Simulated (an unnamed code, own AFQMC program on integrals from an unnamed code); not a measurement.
# TiCH₃Cl₂O (quartet): quantum Monte Carlo beside coupled cluster as a fragment species, def2-SVP

How near does AFQMC come to the top of the ladder for TiCH₃Cl₂O (quartet)?

Computed with the unnamed code, Gaussian basis, and an in-house AFQMC program on its integrals; all values are calculated. Level: def2-SVP, frozen cores.

Plan: CCSD(T) on UHF; PBE (unrestricted); r2SCAN (unrestricted); PBE0 (unrestricted); B3LYP (unrestricted); CCSD(T) on UHF; wB97M-V (unrestricted); MP2 on UHF; PBE (unrestricted); r2SCAN (unrestricted); PBE0 (unrestricted); B2PLYP (unrestricted); B3LYP (unrestricted); wB97M-V (unrestricted); B2PLYP (unrestricted); Phaseless AFQMC, CISD trial on UHF.

4 further runs of the same task are left out: 4 that didn't finish.

### 1 The system

The geometry is a PBE0/def2-SVP stationary point (not a proven minimum).

8 atoms, charge 0, spin multiplicity 4.

Atoms are counted from 1 here; the program's logs count them from 0.

Bond lengths: C1–O2 1.373 Å, C1–H6 1.103 Å, C1–H7 1.111 Å, C1–H8 1.103 Å, O2–Ti3 2.038 Å, Ti3–Cl4 2.246 Å, Ti3–Cl5 2.346 Å. Angles: O2–C1–H6 111.1°, O2–C1–H7 106.4°, O2–C1–H8 113.6°, H6–C1–H7 106.6°, H6–C1–H8 110.6°, H7–C1–H8 108.2°, C1–O2–Ti3 140.6°, O2–Ti3–Cl4 136.4°, O2–Ti3–Cl5 71.3°, Cl4–Ti3–Cl5 152.1°.

### 2 CCSD(T) on UHF

Contents of in.yaml:

```yaml
crystal:
  periodic: [false, false, false]
  atoms:
    - {symbol: C, position_ang: [0.235946, -1.281908, 1.075795]}
    - {symbol: O, position_ang: [0.351013, -0.441557, -0.004117]}
    - {symbol: Ti, position_ang: [-0.675883, 1.029310, -0.972320]}
    - {symbol: Cl, position_ang: [-2.090577, 1.150859, -2.712861]}
    - {symbol: Cl, position_ang: [0.420864, 1.967771, 0.877292]}
    - {symbol: H, position_ang: [1.165553, -1.295380, 1.669997]}
    - {symbol: H, position_ang: [0.107573, -2.306556, 0.664651]}
    - {symbol: H, position_ang: [-0.632088, -1.058239, 1.719163]}
basis:
  gaussian: {orbitals: def2-SVP}
magnetization: {spin_polarized: true, initial_magnetization: 3}
correlation: {method: ccsd_t, electrons: outside_noble_gas, hamiltonian_folder: ham}
```

Command:

```
dft run in.yaml --threads 1 --pin off --events-out ev --progress --plain --max-ram 15360MiB --backend cuda --devices 0, --max-vram 18GiB
```

Log:

```text
Functional definition: HF
  name "HF"
  cite "Fock, Z. Phys. 61, 126 (1930) doi:10.1007/BF01340294"
  parent pbe
  exchange = exact_x
  correlation = 0
1098 factors; integrals over basis functions are off by at most 1.4e-3 eV
mean field evaluation 1: about -51191.7330 eV, gradient 2.5e1 eV
mean field evaluation 2: about -51191.9225 eV, gradient 2.6e1 eV
mean field evaluation 4: about -51198.0818 eV, gradient 5.0e0 eV
mean field evaluation 8: about -51199.1029 eV, gradient 7.6e-1 eV
mean field evaluation 16: about -51199.2276 eV, gradient 2.9e-1 eV
mean field evaluation 32: about -51194.2847 eV, gradient 5.6e0 eV
mean field evaluation 64: about -51199.2285 eV, gradient 2.7e-2 eV
mean field evaluation 96: about -51199.1185 eV, gradient 4.8e-1 eV
mean field evaluation 128: about -51191.0220 eV, gradient 3.0e1 eV
mean field evaluation 160: about -51199.0018 eV, gradient 2.4e-1 eV
mean field evaluation 192: about -51198.8853 eV, gradient 3.8e-1 eV
mean field evaluation 224: about -51195.3923 eV, gradient 1.1e1 eV
mean field evaluation 256: about -51198.4325 eV, gradient 5.7e-4 eV
mean field evaluation 288: about -51198.7047 eV, gradient 7.7e-1 eV
mean field evaluation 320: about -51196.4248 eV, gradient 5.3e-1 eV
mean field evaluation 352: about -51195.8598 eV, gradient 7.1e-1 eV
mean field evaluation 384: about -51190.5659 eV, gradient 2.6e1 eV
mean field evaluation 416: about -51198.6702 eV, gradient 6.3e-1 eV
mean field -51199.22999662 eV, -1881.5369982912 hartree, gradient 5.0e-6 eV, S^2 3.768283; 14 other end points of the search recorded, 0 dependent functions left out
determinant -51199.22999662 eV, -1881.5369982912 hartree, with singles and doubles -51217.32307121 eV, -1882.2019065183 hartree
determinant -51198.89764936 eV, -1881.5247847547 hartree, with singles and doubles -51216.88510791 eV, -1882.1858116641 hartree
determinant -51198.43252332 eV, -1881.5076916879 hartree, with singles and doubles -51216.51932332 eV, -1882.1723693284 hartree
determinant -51196.72854979 eV, -1881.4450718157 hartree, with singles and doubles -51215.27442475 eV, -1882.1266201495 hartree
determinant -51196.43399037 eV, -1881.4342469568 hartree, with singles and doubles -51214.78865089 eV, -1882.1087682898 hartree
determinant -51195.88044630 eV, -1881.4139045873 hartree, with singles and doubles -51214.32596082 eV, -1882.0917647430 hartree
determinant -51199.22999662 eV, -1881.5369982912 hartree, with singles and doubles -51217.34856429 eV, -1882.2028433719 hartree
determinant -51198.89764936 eV, -1881.5247847547 hartree, with singles and doubles -51216.92816409 eV, -1882.1873939495 hartree
21 core orbitals not correlated: weight in the atoms' cores, before any rotation towards them, 0.994 or more for the frozen orbitals, at most 0.004 for the correlated occupied ones
reference -51199.22999662 eV, -1881.5369982912 hartree; 17, 14 occupied and 72, 75 virtual orbitals, 1098 factors
second order -16.36062300 eV of doubles, -0.00000000 eV of singles
cycle   1  -18.11856650 eV  change    1.2e-6 eV  update   8.3e-6
perturbative correction -0.46509427 eV, -0.0170918992 hartree
Total energy: -51217.81365738 eV, -1882.2199352279 hartree
```

Run time: 26 s. Hardware: 1 × NVIDIA H100 80GB HBM3 with 1 thread of AMD EPYC 7R13 (Zen 3), shared host; peak host memory 3.1 GiB.

From the report: ⟨S²⟩ of the determinant 3.768 (pure quartet: 3.75); correlation -18.5837 eV; T1 0.034; largest double amplitude 0.02.

This run also writes the integrals to the folder ham.

### 3 PBE (unrestricted)

Edit in.yaml of step 2 so:

```diff
@@ -14,2 +14,3 @@
 magnetization: {spin_polarized: true, initial_magnetization: 3}
-correlation: {method: ccsd_t, electrons: outside_noble_gas, hamiltonian_folder: ham}
+hamiltonian: {xc: {name: PBE}}
+output: {orbitals: {seedname: orbitals}}
```

Command:

```
dft run in.yaml --threads 1 --pin off --events-out ev --progress --plain --max-ram 5120MiB --backend cpu
```

Log:

```text
Functional definition: PBE
  name "PBE"
  cite "Perdew, Burke & Ernzerhof, Phys. Rev. Lett. 77, 3865 (1996) doi:10.1103/PhysRevLett.77.3865"
  parent pbe
  parameter kappa = 0.804
  parameter beta = 0.06672455060314922
  exchange = pbe_x(kappa = kappa, mu = beta*pi^2/3)
  correlation = pbe_c(beta = beta)
1245 factors; their error is unknown
mean field evaluation 1: about -51250.0018 eV, gradient 4.5e1 eV
mean field evaluation 2: about -51161.6843 eV, gradient 1.2e2 eV
mean field evaluation 4: about -51255.9788 eV, gradient 3.4e1 eV
mean field evaluation 8: about -51261.7366 eV, gradient 3.0e0 eV
mean field evaluation 16: about -51261.7258 eV, gradient 1.3e-2 eV
mean field evaluation 32: about -51261.7258 eV, gradient 2.0e-4 eV
mean field evaluation 64: about -51258.9656 eV, gradient 1.2e1 eV
mean field evaluation 96: about -51259.8862 eV, gradient 1.6e0 eV
mean field evaluation 128: about -51261.5991 eV, gradient 3.1e-1 eV
mean field -51261.72583130 eV, -1883.8336778545 hartree, gradient 9.6e-6 eV, S^2 3.757013; 10 other end points of the search recorded, 0 dependent functions left out
reference -51261.72591025 eV, -1883.8336807558 hartree; 38, 35 occupied and 72, 75 virtual orbitals, 1245 factors
Total energy: -51261.72591025 eV, -1883.8336807558 hartree
```

It took 30 s on 1 thread of AMD EPYC 7R13 (Zen 3), shared host; peak memory 3.1 GiB.

From the report: ⟨S²⟩ of the determinant 3.757 (pure quartet: 3.75).

### 4 r2SCAN (unrestricted)

Edit in.yaml of step 3 so:

```diff
@@ -14,3 +14,2 @@
 magnetization: {spin_polarized: true, initial_magnetization: 3}
-hamiltonian: {xc: {name: PBE}}
-output: {orbitals: {seedname: orbitals}}
+hamiltonian: {xc: {name: r2SCAN}}
```

Same command.

Log:

```text
Functional definition: r2SCAN
  name "r2SCAN"
  cite "Furness, Kaplan, Ning, Perdew & Sun, J. Phys. Chem. Lett. 11, 8208 (2020) doi:10.1021/acs.jpclett.0c02405"
  cite "Furness, Kaplan, Ning, Perdew & Sun, J. Phys. Chem. Lett. 11, 9248 (2020) doi:10.1021/acs.jpclett.0c03077"
  parent r2scan
  parameter k0 = 0.174
  parameter k1 = 0.065
  parameter a1 = 4.9479
  exchange = r2scan_x(k0 = k0, k1 = k1, a1 = a1)
  correlation = r2scan_c
1245 factors; their error is unknown
mean field evaluation 1: about -51268.6291 eV, gradient 4.0e1 eV
mean field evaluation 2: about -51203.9648 eV, gradient 1.1e2 eV
mean field evaluation 4: about -51275.8262 eV, gradient 2.0e1 eV
mean field evaluation 8: about -51278.0335 eV, gradient 1.0e0 eV
mean field evaluation 16: about -51277.9835 eV, gradient 4.3e-2 eV
mean field evaluation 32: about -51277.9847 eV, gradient 2.5e-2 eV
mean field evaluation 64: about -51277.0608 eV, gradient 6.2e0 eV
mean field evaluation 96: about -51277.8536 eV, gradient 4.3e-1 eV
mean field -51277.98480709 eV, -1884.4311841941 hartree, gradient 7.6e-6 eV, S^2 3.760910; 10 other end points of the search recorded, 0 dependent functions left out
reference -51277.98484973 eV, -1884.4311857611 hartree; 38, 35 occupied and 72, 75 virtual orbitals, 1245 factors
Total energy: -51277.98484973 eV, -1884.4311857611 hartree
```

Wall time 67 s (1 thread of AMD EPYC 7R13 (Zen 3), shared host); peak memory 3.1 GiB.

From the report: ⟨S²⟩ of the determinant 3.761 (pure quartet: 3.75).

### 5 PBE0 (unrestricted)

Edit in.yaml of step 4 so:

```diff
@@ -14,2 +14,3 @@
 magnetization: {spin_polarized: true, initial_magnetization: 3}
-hamiltonian: {xc: {name: r2SCAN}}
+hamiltonian: {xc: {name: PBE0}}
+output: {orbitals: {seedname: orbitals}}
```

Same command.

Log:

```text
Functional definition: PBE0
  name "PBE0"
  cite "Adamo & Barone, J. Chem. Phys. 110, 6158 (1999) doi:10.1063/1.478522"
  cite "Perdew, Burke & Ernzerhof, Phys. Rev. Lett. 77, 3865 (1996) doi:10.1103/PhysRevLett.77.3865"
  parent pbe
  parameter a = 0.25
  parameter kappa = 0.804
  parameter beta = 0.06672455060314922
  exchange = (1 - a)*pbe_x(kappa = kappa, mu = beta*pi^2/3) + a*exact_x
  correlation = pbe_c(beta = beta)
1098 factors; integrals over basis functions are off by at most 1.4e-3 eV
mean field evaluation 1: about -51259.0170 eV, gradient 3.2e1 eV
mean field evaluation 2: about -51238.1604 eV, gradient 7.7e1 eV
mean field evaluation 4: about -51264.1263 eV, gradient 6.7e0 eV
mean field evaluation 8: about -51264.4098 eV, gradient 6.4e-1 eV
mean field evaluation 16: about -51264.6025 eV, gradient 6.3e-2 eV
mean field evaluation 32: about -51264.6036 eV, gradient 8.0e-3 eV
mean field evaluation 64: about -51264.6037 eV, gradient 2.3e-5 eV
mean field -51264.60369281 eV, -1883.9394373142 hartree, gradient 6.7e-6 eV, S^2 3.760011; 6 other end points of the search recorded, 0 dependent functions left out
reference -51264.60375238 eV, -1883.9394395034 hartree; 38, 35 occupied and 72, 75 virtual orbitals, 1098 factors
Total energy: -51264.60375238 eV, -1883.9394395034 hartree
```

Run time: 31 s. Hardware: 1 thread of AMD EPYC 7R13 (Zen 3), shared host; peak memory 3.1 GiB.

From the report: ⟨S²⟩ of the determinant 3.760 (pure quartet: 3.75).

### 6 B3LYP (unrestricted)

Edit in.yaml of step 5 so:

```diff
@@ -14,3 +14,2 @@
 magnetization: {spin_polarized: true, initial_magnetization: 3}
-hamiltonian: {xc: {name: PBE0}}
-output: {orbitals: {seedname: orbitals}}
+hamiltonian: {xc: {name: B3LYP}}
```

Same command.

Log:

```text
Functional definition: B3LYP
  name "B3LYP"
  cite "Stephens, Devlin, Chabalowski & Frisch, J. Phys. Chem. 98, 11623 (1994) doi:10.1021/j100096a001"
  cite "Becke, Phys. Rev. A 38, 3098 (1988) doi:10.1103/PhysRevA.38.3098"
  cite "Lee, Yang & Parr, Phys. Rev. B 37, 785 (1988) doi:10.1103/PhysRevB.37.785"
  cite "Vosko, Wilk & Nusair, Can. J. Phys. 58, 1200 (1980) doi:10.1139/p80-159"
  parameter a0 = 0.2
  parameter ax = 0.72
  parameter ac = 0.81
  exchange = (1 - a0 - ax)*slater_x + ax*b88_x + a0*exact_x
  correlation = (1 - ac)*vwn_rpa_c + ac*lyp_c
1098 factors; integrals over basis functions are off by at most 1.4e-3 eV
mean field evaluation 1: about -51276.1193 eV, gradient 3.6e1 eV
mean field evaluation 2: about -51237.3506 eV, gradient 1.0e2 eV
mean field evaluation 4: about -51282.1692 eV, gradient 1.1e1 eV
mean field evaluation 8: about -51282.8722 eV, gradient 7.3e-1 eV
mean field evaluation 16: about -51283.0257 eV, gradient 6.3e-2 eV
mean field evaluation 32: about -51283.0261 eV, gradient 1.1e-3 eV
mean field evaluation 64: about -51282.9433 eV, gradient 2.2e0 eV
mean field -51283.02613619 eV, -1884.6164496213 hartree, gradient 9.2e-6 eV, S^2 3.758156; 6 other end points of the search recorded, 0 dependent functions left out
reference -51283.02645786 eV, -1884.6164614426 hartree; 38, 35 occupied and 72, 75 virtual orbitals, 1098 factors
Total energy: -51283.02645786 eV, -1884.6164614426 hartree
```

It took 30 s on 1 thread of AMD EPYC 7R13 (Zen 3), shared host; peak memory 3.1 GiB.

From the report: ⟨S²⟩ of the determinant 3.758 (pure quartet: 3.75).

### 7 CCSD(T) on UHF

Edit in.yaml of step 6 so:

```diff
@@ -12,4 +12,4 @@
 basis:
-  gaussian: {orbitals: def2-SVP}
+  gaussian: {orbitals: def2-TZVPP}
 magnetization: {spin_polarized: true, initial_magnetization: 3}
-hamiltonian: {xc: {name: B3LYP}}
+correlation: {method: ccsd_t, electrons: outside_noble_gas}
```

Command:

```
dft run in.yaml --threads 1 --pin off --events-out ev --progress --plain --max-ram 15360MiB --backend cuda --devices 0, --max-vram 18GiB
```

Log:

```text
Functional definition: HF
  name "HF"
  cite "Fock, Z. Phys. 61, 126 (1930) doi:10.1007/BF01340294"
  parent pbe
  exchange = exact_x
  correlation = 0
1564 factors; integrals over basis functions are off by at most 9.5e-4 eV
mean field evaluation 1: about -51207.0620 eV, gradient 2.7e1 eV
mean field evaluation 2: about -51207.0806 eV, gradient 2.7e1 eV
mean field evaluation 4: about -51213.3841 eV, gradient 6.1e0 eV
mean field evaluation 8: about -51214.5274 eV, gradient 5.7e-1 eV
mean field evaluation 16: about -51214.5677 eV, gradient 8.7e-3 eV
mean field evaluation 32: about -51214.5086 eV, gradient 5.1e-1 eV
mean field evaluation 64: about -51214.5247 eV, gradient 1.9e-1 eV
mean field evaluation 96: about -51213.8746 eV, gradient 3.8e0 eV
mean field evaluation 128: about -51214.5292 eV, gradient 2.3e-1 eV
mean field evaluation 160: about -51212.1032 eV, gradient 5.5e-1 eV
mean field evaluation 192: about -51212.7802 eV, gradient 3.2e0 eV
mean field evaluation 224: about -51211.8580 eV, gradient 5.2e-1 eV
mean field evaluation 256: about -51213.5570 eV, gradient 4.8e0 eV
mean field evaluation 288: about -51214.3807 eV, gradient 2.6e-1 eV
mean field evaluation 320: about -51214.2491 eV, gradient 6.1e-1 eV
mean field evaluation 352: about -51212.3553 eV, gradient 1.6e1 eV
mean field evaluation 384: about -51214.2472 eV, gradient 7.3e-4 eV
mean field -51214.56774119 eV, -1882.1006500079 hartree, gradient 3.4e-7 eV, S^2 3.771060; 13 other end points of the search recorded, 0 dependent functions left out
determinant -51214.56774119 eV, -1882.1006500079 hartree, with singles and doubles -51238.69921592 eV, -1882.9874653472 hartree
determinant -51214.24716092 eV, -1882.0888689004 hartree, with singles and doubles -51238.28276886 eV, -1882.9721612003 hartree
determinant -51214.24497262 eV, -1882.0887884818 hartree, with singles and doubles -51238.30316577 eV, -1882.9729107728 hartree
determinant -51213.77910154 eV, -1882.0716680354 hartree, with singles and doubles -51237.96321528 eV, -1882.9604178227 hartree
determinant -51212.10012333 eV, -1882.0099667241 hartree, with singles and doubles -51236.70370179 eV, -1882.9141315556 hartree
determinant -51214.56774119 eV, -1882.1006500079 hartree, with singles and doubles -51238.64770135 eV, -1882.9855722219 hartree
determinant -51214.24716092 eV, -1882.0888689004 hartree, with singles and doubles -51238.23667514 eV, -1882.9704672873 hartree
determinant -51214.24497262 eV, -1882.0887884818 hartree, with singles and doubles -51238.25378684 eV, -1882.9710961306 hartree
21 core orbitals not correlated: weight in the atoms' cores, before any rotation towards them, 0.993 or more for the frozen orbitals, at most 0.005 for the correlated occupied ones
reference -51214.56774119 eV, -1882.1006500079 hartree; 17, 14 occupied and 214, 217 virtual orbitals, 1564 factors
second order -22.22753265 eV of doubles, -0.00000000 eV of singles
cycle   1  -24.07995799 eV  change    2.2e-6 eV  update   7.0e-6
perturbative correction -1.01677177 eV, -0.0373656732 hartree
Total energy: -51239.66447095 eV, -1883.0229378153 hartree
```

It took 3.5 min on 1 × NVIDIA H100 80GB HBM3 with 1 thread of AMD EPYC 7R13 (Zen 3), shared host; peak host memory 3.1 GiB.

From the report: ⟨S²⟩ of the determinant 3.771 (pure quartet: 3.75); correlation -25.0967 eV; T1 0.032; largest double amplitude 0.02.

### 8 wB97M-V (unrestricted)

Edit in.yaml of step 7 so:

```diff
@@ -12,4 +12,5 @@
 basis:
-  gaussian: {orbitals: def2-TZVPP}
+  gaussian: {orbitals: def2-SVP}
 magnetization: {spin_polarized: true, initial_magnetization: 3}
-correlation: {method: ccsd_t, electrons: outside_noble_gas}
+hamiltonian: {xc: {name: wB97M-V}}
+output: {orbitals: {seedname: orbitals}}
```

Command:

```
dft run in.yaml --threads 1 --pin off --events-out ev --progress --plain --max-ram 5120MiB --backend cpu
```

Log:

```text
Functional definition: wB97M-V
  name "wB97M-V"
  cite "Mardirossian & Head-Gordon, J. Chem. Phys. 144, 214110 (2016) doi:10.1063/1.4952647"
  cite "Becke, J. Chem. Phys. 107, 8554 (1997) doi:10.1063/1.475007"
  cite "Vydrov & Van Voorhis, J. Chem. Phys. 133, 244103 (2010) doi:10.1063/1.3521275"
  # Of w^i u^j: cxij and so on, Table III.
  parameter omega = 0.3/bohr
  parameter cx = 0.15
  parameter cx01 = 1.007
  parameter cx10 = 0.259
  parameter css00 = 0.443
  parameter css04 = -1.437
  parameter css10 = -4.535
  parameter css20 = -3.390
  parameter css43 = 4.278
  parameter cos00 = 1.000
  parameter cos10 = 1.358
  parameter cos20 = 2.924
  parameter cos21 = -8.812
  parameter cos60 = -1.390
  parameter cos61 = 9.142
  parameter b = 6.0
  parameter c = 0.01
  gx(w, u) = 1 - cx + cx01*u + cx10*w
  gss(w, u) = css00 + css04*u^4 + css10*w + css20*w^2 + css43*w^4*u^3
  gos(w, u) = cos00 + cos10*w + (cos20 + cos21*u)*w^2 + (cos60 + cos61*u)*w^6
  exchange = spin_sum(e_x_unif_sr(omega)*gx(b97_w, b97_u_x)) + cx*exact_x_sr(omega) + exact_x_lr(omega)
  correlation = spin_sum(e_c_pw_mod_same_spin*gss(b97_w, b97_u_same))
      + integral(e_c_pw_mod_opposite_spin*gos(b97_w_opposite, b97_u_opposite)) + vv10(b, c)
1098 factors; integrals over basis functions are off by at most 1.4e-3 eV
235 factors; integrals over basis functions are off by at most 1.7e-4 eV
mean field evaluation 1: about -51273.8880 eV, gradient 2.4e1 eV
mean field evaluation 2: about -51272.9739 eV, gradient 3.3e1 eV
mean field evaluation 4: about -51277.3873 eV, gradient 2.4e0 eV
mean field evaluation 8: about -51277.5829 eV, gradient 5.5e-1 eV
mean field evaluation 16: about -51277.6139 eV, gradient 1.1e-1 eV
mean field evaluation 32: about -51277.6178 eV, gradient 1.8e-2 eV
mean field evaluation 64: about -51277.4924 eV, gradient 8.0e-1 eV
mean field -51277.61838194 eV, -1884.4177183183 hartree, gradient 9.0e-6 eV, S^2 3.757372; 6 other end points of the search recorded, 0 dependent functions left out
reference -51277.61847401 eV, -1884.4177217016 hartree; 38, 35 occupied and 72, 75 virtual orbitals, 1098 factors
Total energy: -51277.61847401 eV, -1884.4177217016 hartree
```

Run time: 99 s. Hardware: 1 thread of AMD EPYC 7R13 (Zen 3), shared host; peak memory 3.1 GiB.

From the report: ⟨S²⟩ of the determinant 3.757 (pure quartet: 3.75).

### 9 MP2 on UHF

Edit in.yaml of step 8 so:

```diff
@@ -12,5 +12,4 @@
 basis:
-  gaussian: {orbitals: def2-SVP}
+  gaussian: {orbitals: "def2-QZVPP.json"}
 magnetization: {spin_polarized: true, initial_magnetization: 3}
-hamiltonian: {xc: {name: wB97M-V}}
-output: {orbitals: {seedname: orbitals}}
+correlation: {method: mp2, electrons: outside_noble_gas}
```

Command:

```
dft run in.yaml --threads 1 --pin off --events-out ev --progress --plain --max-ram 15360MiB --backend cuda --devices 0, --max-vram 18GiB
```

Log:

```text
Functional definition: HF
  name "HF"
  cite "Fock, Z. Phys. 61, 126 (1930) doi:10.1007/BF01340294"
  parent pbe
  exchange = exact_x
  correlation = 0
2672 factors; integrals over basis functions are off by at most 8.5e-4 eV
mean field evaluation 1: about -51207.2633 eV, gradient 2.9e1 eV
mean field evaluation 2: about -51207.2685 eV, gradient 2.9e1 eV
mean field evaluation 4: about -51214.5125 eV, gradient 6.6e0 eV
mean field evaluation 8: about -51215.7636 eV, gradient 7.3e-1 eV
mean field evaluation 16: about -51215.8360 eV, gradient 3.2e-1 eV
mean field evaluation 32: about -51215.6797 eV, gradient 7.3e0 eV
mean field evaluation 64: about -51213.9966 eV, gradient 5.0e0 eV
mean field evaluation 96: about -51215.7996 eV, gradient 1.3e-1 eV
mean field evaluation 128: about -51215.8193 eV, gradient 2.1e-1 eV
mean field -51215.83711869 eV, -1882.1472987707 hartree, gradient 1.9e-6 eV, S^2 3.771526; 9 other end points of the search recorded, 0 dependent functions left out
21 core orbitals not correlated: weight in the atoms' cores, before any rotation towards them, 0.993 or more for the frozen orbitals, at most 0.005 for the correlated occupied ones
reference -51215.83711869 eV, -1882.1472987707 hartree; 17, 14 occupied and 399, 402 virtual orbitals, 2672 factors
second order -24.22631859 eV of doubles, -0.00000000 eV of singles
Total energy: -51240.06343729 eV, -1883.0375995578 hartree
```

It took 25 s on 1 × NVIDIA H100 80GB HBM3 with 1 thread of AMD EPYC 7R13 (Zen 3), shared host; peak host memory 3.1 GiB.

From the report: ⟨S²⟩ of the determinant 3.772 (pure quartet: 3.75).

(Continued in part 2 of 2.)
